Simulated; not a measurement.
# Ba2RuN2: band gap under strain, part 3 of 3

Plane waves, PAW. The steps go on from the part before.

**8. -3.7 % biaxial strain in x and y, z held: PBE**

Space group I4/mmm (No. 139), tetragonal; a = 4.013 Å, c = 13.076 Å in the conventional setting, 21.06 Å³ an atom. Around Ba lie 5 N at 2.84–2.90 Å; around Ru lie 2 N at 1.80 Å; around N lie 1 Ru at 1.80 Å.

The input, input.yaml:

```yaml
crystal:
  lattice:
    - [-2.0065905497, 2.0065905497, 6.5378294921]
    - [2.0065905497, -2.0065905497, 6.5378294921]
    - [2.0065905497, 2.0065905497, -6.5378294921]
  atoms:
    - { symbol: Ba, position: [0.1402386501, 0.1402386501, 0.0] }
    - { symbol: Ba, position: [0.8597613499, 0.8597613499, 0.0] }
    - { symbol: Ru, position: [0.5, 0.5, 0.0] }
    - { symbol: "N", position: [0.6378096488, 0.6378096488, 0.0] }
    - { symbol: "N", position: [0.3621903512, 0.3621903512, 0.0] }
kpoints:
  mp_grid: { grid: [8, 8, 8] }
  band_path:
    path:
      - [0.0, 0.0, 0.0]
      - [0.0, 0.0, 0.5]
      - [0.25, 0.25, 0.25]
      - [0.0, 0.5, 0.0]
      - [0.5, 0.5, -0.5]
      - [0.2753943897, 0.7246056103, -0.2753943897]
      - [-0.2753943897, 0.2753943897, 0.2753943897]
      - [-0.0507887794, 0.0507887794, 0.5]
      - [0.5, 0.5, -0.0507887794]
    npoints: 1
hamiltonian:
  xc: pbe
scf:
  occupations: { method: fermi_dirac, width: 0.02 }
  n_extra_bands: 5
output:
  forces: true
  stress: true
  eigenvalues: true
  write_density: true
  write_potential: true
  elf: true
  volumetric_format: npy
```

Run with:

```console
dft run input.yaml --threads 4 --pin off --max-ram 4608MiB --backend cpu --events-out ev --progress --plain --runs-dir out
```

Output:

```text
Warning: RAYON_NUM_THREADS=4 ignored (pool sized by the plan → 4); use --threads N
basis.fft_grid_basis auto: the FFT boxes are laid along the combinations [[1, -1, 0], [0, 1, 0], [1, 0, 1]] of the cell's own vectors, 5.675, 7.127 and 4.013 Å long. The dense box has 40×48×27 points. Along the cell's own vectors, as sized, it would have 48×48×48, 2.13 times as many. Of the 16 symmetry operations that the crystal satisfies within crystal.symmetry.tolerance (time reversal apart; of a slab, those that keep its plane) the dense box along the cell's own vectors carries 16, and the one as laid loses 14 of those. basis.fft_grid_basis: typed keeps the cell's own vectors: state it where this run's energies or levels are differenced outside the engine with another run's, or held beside a run that keeps those vectors. Those combinations have planes normal to reciprocal vector 3, as the cell's own vectors have. Each planar average written beside output.write_density, output.write_potential has a row for each plane of the box: 27. The volumetric files lie along those combinations, not along the cell's own vectors: a cube or XSF file states them, and fields.json those of NumPy files.
scf.n_extra_bands = 5 over 23 filled bands (N_el = 46.0): the run solves 28 bands
Engine: dft, aarch64-unknown-linux-gnu
Pseudopotentials: kind: paw
Pseudopotential: Ba, paw, valence charge 10, recommended cutoff 420 eV (normal), Ba.paw
Pseudopotential: Ru, paw, valence charge 16, recommended cutoff 420 eV (normal), Ru.paw
Pseudopotential: N, paw, valence charge 5, recommended cutoff 420 eV (normal), N.paw
Functional definition: PBE
  parameter kappa = 0.804
  parameter beta = 0.06672455060314922
  exchange = pbe_x(kappa = kappa, mu = beta*pi^2/3)
  correlation = pbe_c(beta = beta)
Crystal: 5 atoms, lattice volume = 105.296 Å³
Basis set: ecut = 420 eV, 2057 PW (Γ), FFT grids on a1−a2, a2, a1+a3, exchange–correlation on 80×96×54 points (8 copies of the dense FFT grid, shifted against one another)
Bands: 28, of which v1, the nominal top of the filled ones, is band 23 counted from 1 (22 counted from 0)
Symmetry: 16 space group operations
Space group: I4/mmm (ITA 139), of the structure as read, at distance tolerance 4.7e-5 Å
k-points: 59 of 512
Non-local potential: Ba, projectors of the file, l = 0: 3, l = 1: 2, l = 2: 2, l = 3: 2
Non-local potential: Ru, projectors of the file, l = 0: 3, l = 1: 2, l = 2: 2, l = 3: 1
Non-local potential: N, projectors of the file, l = 0: 2, l = 1: 2, l = 2: 1
PAW form: soft (Blöchl's): semilocal exchange-correlation on the pseudo side does not see the compensation charge
PAW one-centre angular grid: Ba, 194 points (default); XC on 64 Gauss nodes
PAW one-centre angular grid: Ru, 590 points (default); XC on 64 Gauss nodes
PAW one-centre angular grid: N, 110 points (default); XC on 64 Gauss nodes
Initial density: superposition of atomic densities (neutral atoms: chi_scale 0, normalization atom), corrected by the library's trained network
Initial wavefunctions: pseudopotential atomic-orbital guess
Functional: x = pbe(κ = 0.804, μ = 0.2195149727645171), c = pbe(β = 0.06672455060314922)
SCF iter   1: F=—  HF=-18547.585260 eV  |F-HF|=—  |Δ(HF+E_count)|=         —  Δρ=8.39e-3  dr2=3.42e-2  ethr=1.77e-3  ⟨swp⟩=7.2  Hψ=7746  notcnv=0
preconditioner: auto → Resta (q_TF=auto, 2.377 Å⁻¹)  ε∞=5.9  [insulator: Δε(μ)=0.126 eV  Ē_g=9.501 eV  σ=0.020 eV  W_gap=0.51  n_scr=24 (ndim 8)  ℏωp=21.1 eV  f_vac=0.000  D(μ)=0.21/eV (n_scr^D=0)  ε∞_Penn≈5.9]
SCF iter   2: F=—  HF=-18547.581769 eV  |F-HF|=—  |Δ(HF+E_count)|=   3.49e-3  Δρ=4.28e-3  dr2=8.54e-3  ethr=7.43e-5  ⟨swp⟩=2.1  Hψ=3745  notcnv=0  defer=30
SCF iter   3: F=—  HF=-18547.580806 eV  |F-HF|=—  |Δ(HF+E_count)|=   9.63e-4  Δρ=5.21e-4  dr2=4.79e-4  ethr=1.86e-5  ⟨swp⟩=2.6  Hψ=2805  notcnv=0  defer=30
SCF iter   4: F=—  HF=-18547.580798 eV  |F-HF|=—  |Δ(HF+E_count)|=   8.04e-6  Δρ=1.93e-4  dr2=5.34e-5  ethr=1.04e-6  ⟨swp⟩=2.0  Hψ=2614  notcnv=0  defer=30
SCF iter   5: F=—  HF=-18547.580766 eV  |F-HF|=—  |Δ(HF+E_count)|=   3.25e-5  Δρ=5.74e-5  dr2=3.42e-6  ethr=1.16e-7  ⟨swp⟩=2.2  Hψ=2928  notcnv=0  defer=30
SCF iter   6: F=—  HF=-18547.580768 eV  |F-HF|=—  |Δ(HF+E_count)|=   2.26e-6  Δρ=1.42e-5  dr2=2.73e-7  ethr=7.44e-9  ⟨swp⟩=2.0  Hψ=2714  notcnv=0  defer=30
SCF iter   7: F=-18547.580768 eV  HF=-18547.580768 eV  |F-HF|=4.80e-9  |Δ(HF+E_count)|=   2.77e-7  Δρ=3.21e-6  dr2=1.70e-8  ethr=2.17e-10  ⟨swp⟩=12.6  Hψ=13204  notcnv=0
SCF 1 converged in 7 iterations: F = -18547.580768 eV  dr2 = 1.70e-8
NSCF: frozen V_eff on 9 k-points
SCF converged after 7 iterations
Free energy (F): -18547.580768 eV
Harris-Foulkes:  -18547.580768 eV  (|F-HF|=4.80e-9)
Internal energy: -18547.580505 eV  (E = F + TS)
E sigma→0 (E₀):  -18547.580637 eV
Entropy (-TS):   -0.000263 eV (-0.053 meV/atom)
Fermi energy:    11.341654 eV
--- Per-component energies (eV) ---
  E_band       = -248.110045
  E_kinetic    = 1112.916054
  E_local      = -3371.653814  (includes V_loc(G=0)·N_el)
  E_nonlocal   = 549.898660
  E_hartree    = 1228.065208
  E_xc         = -648.287604
  E_vxc        = -664.944943  (∫ρ·V_xc dr)
  E_paw        = -14166.143660  (= ΣΔE_a)
  E_vpaw       = -330.449369  (= ΣTr[D̂ρ^β])
  E_aug_tail   = 0.000040  (compensation charges beyond the density's cutoff)
  E_ewald      = -3252.375390
  E_smearing   = -0.000263  (= −TS)
  E_closure    = 0.000000  (closes the sum)
  Σ components = -18547.580768   (vs F -18547.580768, Δ=0.00e0)
--- Forces (eV/Å), atoms counted from 1 ---
  atom   1  Ba     0.00000000     0.00000000    -0.04547728
  atom   2  Ba     0.00000000     0.00000000     0.04547728
  atom   3  Ru     0.00000000     0.00000000     0.00000000
  atom   4  N      0.00000000     0.00000000     0.25183680
  atom   5  N      0.00000000     0.00000000    -0.25183680
  max |Σ_I F_I| component: 7.37e-18 eV/Å
--- Stress (GPa, compression-positive) ---
        6.405747       0.000000      -0.000000
        0.000000       6.405747      -0.000000
       -0.000000       0.000000       5.364780
  P = ⅓ Tr σ = 6.0588 GPa (60.588 kbar)
--- Band table (eV; the first three rows and the last of 59) ---
  k-point 0: bands = ["-61.5124", "-32.4797", "-31.0830", "-31.0830", "-16.1401", "-15.9504", "-3.1908", "-2.0652", "-2.0651", "-1.2295", "-1.2295", "-1.0415", "-1.0415", "-0.5574", "6.1492", "7.3128", "7.3128", "9.1828", "9.3796", "9.3796", "9.5351", "9.8220", "10.1883", "12.1527", "12.3534", "12.3534", "14.0139", "14.1183"]
  k-point 1: bands = ["-61.5124", "-32.4796", "-31.0837", "-31.0836", "-16.1119", "-15.9406", "-3.4227", "-2.4928", "-1.9976", "-1.3444", "-1.1365", "-0.8605", "-0.8070", "-0.3877", "6.2202", "6.9081", "7.3043", "8.6378", "9.1204", "9.4894", "9.6303", "9.9223", "10.1439", "11.9681", "12.2121", "13.0622", "13.6844", "14.5142"]
  k-point 2: bands = ["-61.5123", "-32.4793", "-31.0854", "-31.0853", "-16.0456", "-15.9179", "-3.6655", "-2.7795", "-1.8171", "-1.6076", "-1.3553", "-0.8318", "-0.8050", "-0.1326", "6.3368", "6.5167", "7.3248", "8.2018", "9.2018", "9.4658", "9.7904", "10.0484", "10.2502", "11.7537", "12.2384", "13.8232", "14.2375", "14.5683"]
  k-point 58: bands = ["-61.5124", "-32.4798", "-31.0830", "-31.0830", "-16.0665", "-16.0265", "-3.2765", "-2.1611", "-1.4089", "-1.2749", "-1.2749", "-1.0722", "-0.9901", "-0.9901", "6.3083", "7.2201", "7.2201", "9.1250", "9.2281", "9.4960", "9.4960", "9.5585", "10.1922", "12.7336", "12.7336", "12.7397", "13.4624", "13.9665"]
```

Run time: 4.6 s. Hardware: 4 threads of Arm Neoverse V1, shared host; peak memory 0.51 GiB.

With PBE the filled and empty bands touch: the gap is zero within 0.02 eV.

Near the gap, in eV above the top of the last filled band v; c is the band after it:

```csv
point,v−1,v,c,c+1
Γ,-1.52,-1.16,0.81,1.01
X,-0.55,-0.10,0.17,0.31
P,-0.55,0.00,0.00,0.32
N,-1.40,-0.40,0.55,0.88
M,-1.79,-1.15,1.39,1.39
S,-1.37,-0.47,0.53,0.90
```

**9. -3.7 % biaxial strain in x and y, z held: r2SCAN**

Edit input.yaml of step 8 so:

```diff
@@ -26,3 +26,3 @@
 hamiltonian:
-  xc: pbe
+  xc: r2scan
 scf:
```

Run with:

```console
dft run input.yaml --threads 4 --pin off --max-ram 4608MiB --backend cpu --events-out ev --progress --plain --runs-dir out
```

Output (excerpt; [...] marks lines left out):

```text
Warning: RAYON_NUM_THREADS=4 ignored (pool sized by the plan → 4); use --threads N
[...]
scf.n_extra_bands = 5 over 23 filled bands (N_el = 46.0): the run solves 28 bands
[...]
[... 3 set-up lines as earlier in the session ...]
[...]
  atom   2  Ba     0.00000000    -0.00000000    -0.00036291
  atom   3  Ru     0.00000000    -0.00000000     0.00000000
  atom   4  N      0.00000000    -0.00000000    -0.00008850
  atom   5  N      0.00000000    -0.00000000     0.00008850
[...]
--- Stress (GPa, compression-positive) ---
        6.195331       0.000000      -0.000000
        0.000000       6.195331      -0.000000
       -0.000000      -0.000000       3.566475
  P = ⅓ Tr σ = 5.3190 GPa (53.190 kbar)
--- Band table (eV; the first three rows and the last of 59) ---
[... band rows left out ...]
[...]
```

Run time: 9.9 s. Hardware: 4 threads of Arm Neoverse V1, shared host; peak memory 0.83 GiB.

With r2SCAN the filled and empty bands touch: the gap is zero within 0.02 eV.

Stress along x, y, z: 6.20, 6.20, 3.57 GPa (compression positive).

**10. -3.7 % biaxial strain in x and y, z held: HSE06**

Edit input.yaml of step 9 so:

```diff
@@ -12,3 +12,3 @@
 kpoints:
-  mp_grid: { grid: [8, 8, 8] }
+  mp_grid: { grid: [6, 6, 6] }
   band_path:
@@ -26,3 +26,3 @@
 hamiltonian:
-  xc: r2scan
+  xc: hse06
 scf:
@@ -34,5 +34 @@
   eigenvalues: true
-  write_density: true
-  write_potential: true
-  elf: true
-  volumetric_format: npy
```

Run with:

```console
dft run input.yaml --threads 4 --pin off --max-ram 4608MiB --backend cpu --events-out ev --progress --plain --runs-dir out
```

Output (excerpt; [...] marks lines left out):

```text
Warning: output.stress: scf.convergence.dr2_threshold = 1e-7 eV (the SCF's general default) is looser than the 5e-10 eV advised for a printed stress (1e-10 eV for each atom of the cell: 5). What an SCF threshold leaves in a stress goes as its square root, and in the free energy as the [...]
Warning: output.stress: scf.exx.energy_threshold = 1e-6 eV is looser than the 5e-8 eV advised for a stress under a hybrid functional (1e-8 eV for each atom of the cell: 5). Every SCF of the exchange loop can meet its threshold on dr2 while the loop round them stops early: no threshold on [...]
Warning: RAYON_NUM_THREADS=4 ignored (pool sized by the plan → 4); use --threads N
[...]
Free energy (F): -18558.765239 eV
Frozen-core exchange: fock
[...]
E sigma→0 (E₀):  -18558.764647 eV
Entropy (-TS):   -0.001184 eV (-0.237 meV/atom)
Fermi energy:    11.410744 eV
[...]
--- Forces (eV/Å), atoms counted from 1 ---
  atom   1  Ba     0.00000000     0.00000000     0.06691735
  atom   2  Ba     0.00000000     0.00000000    -0.06691735
  atom   3  Ru    -0.00000000     0.00000000     0.00000000
  atom   4  N      0.00000000     0.00000000    -0.46565241
  atom   5  N      0.00000000     0.00000000     0.46565241
[...]
--- Stress (GPa, compression-positive) ---
        6.085024      -0.000000       0.000000
       -0.000000       6.085024       0.000000
        0.000000       0.000000       0.918626
  P = ⅓ Tr σ = 4.3629 GPa (43.629 kbar)
--- Band table (eV; the first three rows and the last of 30) ---
[... band rows left out ...]
[...]
```

Wall time 4.7 min (4 threads of Arm Neoverse V1, shared host); peak memory 3.5 GiB.

HSE06: no gap; the band counted as the lowest empty one dips 0.02 eV below the top of the last filled one.

**11. Gaps side by side**

This closing draws on all 3 parts. Changes of volume or cell count from the first structure of part 1.

Least gap in eV (negative: overlap), with the change from the unstrained cell in brackets:

```
                                   state  volume change (%)           PBE        r2SCAN          HSE06
                               no strain               +0.0         -0.04          0.07           0.29
   +5.2 % equal strain in all directions              +16.6  0.05 (+0.09)  0.27 (+0.20)   0.48 (+0.19)
-3.7 % biaxial strain in x and y, z held               -7.3  0.00 (+0.04)  0.00 (-0.07)  -0.02 (-0.31)
```

In words: The largest move of the HSE06 gap in the table is -0.303 eV, under -3.7 % biaxial strain in x and y, z held. PBE and HSE06 differ by 0.32 eV on the unstrained gap, and by at most 0.34 eV on its change. Spin-orbit coupling is left out of the table, though the cell holds Ba (Z = 56).
